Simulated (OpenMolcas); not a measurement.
# Pd²⁺ among point charges: CASSCF and CASPT2 levels and susceptibility, part 2 of 2

Aim: the splitting of the states of Pd²⁺ in the field of 5 point charges, its lowest levels with spin-orbit coupling and its magnetic susceptibility.

OpenMolcas 26.06; ANO-RCC-VDZP, DKH2, active space 8 electrons in 5 orbitals (4d), orbitals: per spin and parity. Surroundings: 5 point charges of -0.75 e arranged as a trigonal bipyramid (D3h), 1.89 Å from the ion, with the axial distance 2.041 Å. The steps go on from the part before.

### 6 CASPT2: IPEA 0.25, imaginary shift 0.1 (closed shells correlated: 4s 4p)

The input, a.inp:

```
>>> COPY JOB001 $Project.JobIph
&CASPT2
Multistate=10 1 2 3 4 5 6 7 8 9 10
NoMult
Frozen=14
IPEA=0.25
Imaginary=0.1
MaxIter=60
WThr=0.0 0.3 0.05
PrWF=0.5
NoMix
>>> COPY JOB002 $Project.JobIph
&CASPT2
Multistate=15 1 2 3 4 5 6 7 8 9 10 11 12 13 14 15
NoMult
Frozen=14
IPEA=0.25
Imaginary=0.1
MaxIter=60
WThr=0.0 0.3 0.05
PrWF=0.5
NoMix
```

What it wrote:

```text
Orbital specifications:
      -----------------------

      Symmetry species                           1
                                                 a
      Frozen orbitals                           14
      Inactive orbitals                          4
      Active orbitals                            5
      Secondary orbitals                        20
      Deleted orbitals                           0
      Number of basis functions                 43
Type of calculation                        SS-CASPT2
      Fock operator                              state-specific
      IPEA shift                                 0.25
      Real shift                                 0.00
      Imaginary shift                            0.10
      The input orbitals will be transformed to quasi-canonical
Reference energy:       -5043.0687425516
      E2 (Non-variational):      -0.3452801708
      Shift correction:          -0.0001756978
      E2 (Variational):          -0.3454558685
      Total energy:           -5043.4141984201
      Residual norm:              0.0000004943
      Reference weight:           0.93192
      Contributions to the CASPT2 correlation energy
      Active & Virtual Only:         -0.1751132029
      One Inactive Excited:          -0.1247799074
      Two Inactive Excited:          -0.0453870605
Reference energy:       -5043.0687425514
      E2 (Non-variational):      -0.3448520777
      Shift correction:          -0.0001750700
      E2 (Variational):          -0.3450271477
      Total energy:           -5043.4137696991
      Residual norm:              0.0000004849
      Reference weight:           0.93209
      Contributions to the CASPT2 correlation energy
      Active & Virtual Only:         -0.1750537130
      One Inactive Excited:          -0.1244414394
      Two Inactive Excited:          -0.0453569253
::    CASPT2 Root  1     Total energy:  -5043.41419842
::    CASPT2 Root  2     Total energy:  -5043.41376970
::    CASPT2 Root  3     Total energy:  -5043.40403712
::    CASPT2 Root  4     Total energy:  -5043.40403660
::    CASPT2 Root  5     Total energy:  -5043.39849973
::    CASPT2 Root  6     Total energy:  -5043.39848473
::    CASPT2 Root  7     Total energy:  -5043.39446441
::    CASPT2 Root  8     Total energy:  -5043.35006354
::    CASPT2 Root  9     Total energy:  -5043.35006227
::    CASPT2 Root 10     Total energy:  -5043.34569265
Orbital specifications:
      -----------------------

      Symmetry species                           1
                                                 a
      Frozen orbitals                           14
      Inactive orbitals                          4
      Active orbitals                            5
      Secondary orbitals                        20
      Deleted orbitals                           0
      Number of basis functions                 43
Type of calculation                        SS-CASPT2
      Fock operator                              state-specific
      IPEA shift                                 0.25
      Real shift                                 0.00
      Imaginary shift                            0.10
      The input orbitals will be transformed to quasi-canonical
Reference energy:       -5043.0112885342
      E2 (Non-variational):      -0.3556408603
      Shift correction:          -0.0001946086
      E2 (Variational):          -0.3558354690
      Total energy:           -5043.3671240031
      Residual norm:              0.0000006156
      Reference weight:           0.92885
      Contributions to the CASPT2 correlation energy
      Active & Virtual Only:         -0.1808410389
      One Inactive Excited:          -0.1246476895
      Two Inactive Excited:          -0.0501521319
Reference energy:       -5043.0070458803
      E2 (Non-variational):      -0.3562360919
      Shift correction:          -0.0002088307
      E2 (Variational):          -0.3564449226
      Total energy:           -5043.3634908029
      Residual norm:              0.0000006260
      Reference weight:           0.92830
      Contributions to the CASPT2 correlation energy
      Active & Virtual Only:         -0.1812335131
      One Inactive Excited:          -0.1245700868
      Two Inactive Excited:          -0.0504324920
::    CASPT2 Root  1     Total energy:  -5043.36712400
::    CASPT2 Root  2     Total energy:  -5043.36349080
::    CASPT2 Root  3     Total energy:  -5043.36362464
::    CASPT2 Root  4     Total energy:  -5043.35685476
::    CASPT2 Root  5     Total energy:  -5043.35685415
::    CASPT2 Root  6     Total energy:  -5043.33061133
::    CASPT2 Root  7     Total energy:  -5043.33060929
::    CASPT2 Root  8     Total energy:  -5043.33241076
::    CASPT2 Root  9     Total energy:  -5043.32569176
::    CASPT2 Root 10     Total energy:  -5043.32568001
::    CASPT2 Root 11     Total energy:  -5043.32248970
::    CASPT2 Root 12     Total energy:  -5043.32218123
::    CASPT2 Root 13     Total energy:  -5043.32271845
::    CASPT2 Root 14     Total energy:  -5043.32261676
::    CASPT2 Root 15     Total energy:  -5043.22280461
```

This run: 2 s of run time, 1 thread of Arm Neoverse V2, shared host.

SS-CASPT2: lowest energy less the reference's lowest, -0.3452 hartree; reference weights 0.924 to 0.932.

Spin-free states, with their symmetry labels:

| state | degeneracy | E (cm-1) | free-ion L (%) |
| --- | --- | --- | --- |
| 3E | 2 | 0 | F (100) |
| 3E | 2 | 2183 | F (99) |
| 3A1 | 1 | 3398 | F (100) |
| 3A2 | 1 | 3402 | F (100) |
| 3A2 | 1 | 4284 | F (100) |
| 1A1 | 1 | 10285 | D (89) |
| 1E | 2 | 11067 | D (93) |
| 1E | 2 | 12538 | D (97) |
| 3E | 2 | 14029 | P (99) |
| 3A2 | 1 | 14988 | P (100) |
| 1A1 | 1 | 17903 | G (89) |
| 1E | 2 | 18298 | G (97) |
| 1E | 2 | 19379 | G (100) |
| 1A1 | 1 | 20030 | G (100) |
| 1A2 | 1 | 20053 | G (100) |
| 1E | 2 | 20115 | G (93) |
| 1A1 | 1 | 41959 | S (99) |

With spin-orbit coupling:

| E (cm-1) | Degeneracy | Label | 2S+1 | g |
| --- | --- | --- | --- | --- |
| 0 | 1 | A2 | 3 |  |
| 0 | 1 | A1 | 3 |  |
| 530 | 2 | E | 3 | 0.00 0.00 4.50 |
| 1630 | 2 | E | 3 | 0.00 0.00 1.31 |
| 2670 | 1 | A1 | 3 |  |
| 2950 | 2 | E | 3 | 0.00 0.00 9.98 |
| 4390 | 2 | E | 3 | 0.00 0.00 5.39 |
| 4510 | 2 | E | 3 | 0.00 0.00 1.39 |
| 5020 | 1 | A2 | 3 |  |
| 5800 | 1 | A2 | 3 |  |
| 5800 | 1 | A1 | 3 |  |
| 7150 | 1 | A1 | 3 |  |
| 7210 | 2 | E | 3 | 0.00 0.00 2.36 |
| 7270 | 2 | E | 3 | 0.00 0.00 3.30 |
| 12600 | 2 | E | 1 | 0.00 0.00 4.45 |
| 12690 | 1 | A1 | 1 |  |
| 13100 | 2 | E | 3 | 0.00 0.00 2.32 |
| 16630 | 1 | A1 | 3 |  |
| 16770 | 2 | E | 3 | 0.00 0.00 5.25 |
| 16870 | 1 | A2 | 3 |  |
| 17180 | 2 | E | 3 | 0.00 0.00 2.34 |
| 17530 | 1 | A1 | 3 |  |
| 18010 | 2 | E | 3 | 0.00 0.00 3.30 |
| 20310 | 1 | A1 | 1 |  |

Powder χT (cm³ K/mol): 1.93 at 2 K, 1.95 at 5 K, 1.96 at 10 K, 2.00 at 20 K, 2.11 at 50 K, 2.29 at 100 K, 2.47 at 150 K, 2.61 at 200 K, 2.73 at 250 K, 2.83 at 300 K.

### 7 The methods side by side

A. CASSCF
B. SS-CASPT2, IPEA 0.25, imaginary shift 0.1 (closed shells correlated: 4s 4p)

| method | ground state | first state of that spin (cm-1) | first gap with spin-orbit (cm-1) | χT at 300 K |
| --- | --- | --- | --- | --- |
| A | 3E | 3E 2536 | 0.5 | 2.74 |
| B | 3E | 3E 2183 | 0.1 | 2.83 |

### 8 Outcome

What follows sums up all 2 parts.

```
                                            quantity                                                                        value
                                              method  SS-CASPT2, IPEA 0.25, imaginary shift 0.1 (closed shells correlated: 4s 4p)
                              spin-free ground state                                               3E, 2-fold in its orbital part
first state of the same spin within the active space                                                              3E at 2180 cm⁻¹
                                        lowest level                                                                    1-fold A2
                                          next level                                                                     0.1 cm⁻¹
                                         χT at 300 K                                                               2.83 cm³ K/mol
                           effective moment at 300 K                                                                      4.75 μB
```

Cost by method:

| method | time of its own steps | time with the reference |
| --- | --- | --- |
| A. CASSCF | 4.6 s | 4.6 s |
| B. SS-CASPT2, IPEA 0.25, imaginary shift 0.1, +4s 4p | 2 s | 6.6 s |

Times are of one thread on a shared host.

**Reading.** The spin-free ground state (3E) comes to 100 % from free-ion F terms and keeps the highest spin of the shell. χT at 300 K is 2.83, against 1.00 cm³ K/mol for the spin alone, so orbital moment adds to it. CASPT2 does not keep the components of a term degenerate, and the means are used. The field of point charges can differ much from that of real complexes. Point charges carry no covalency, so the field is a model and not that of real ligands.
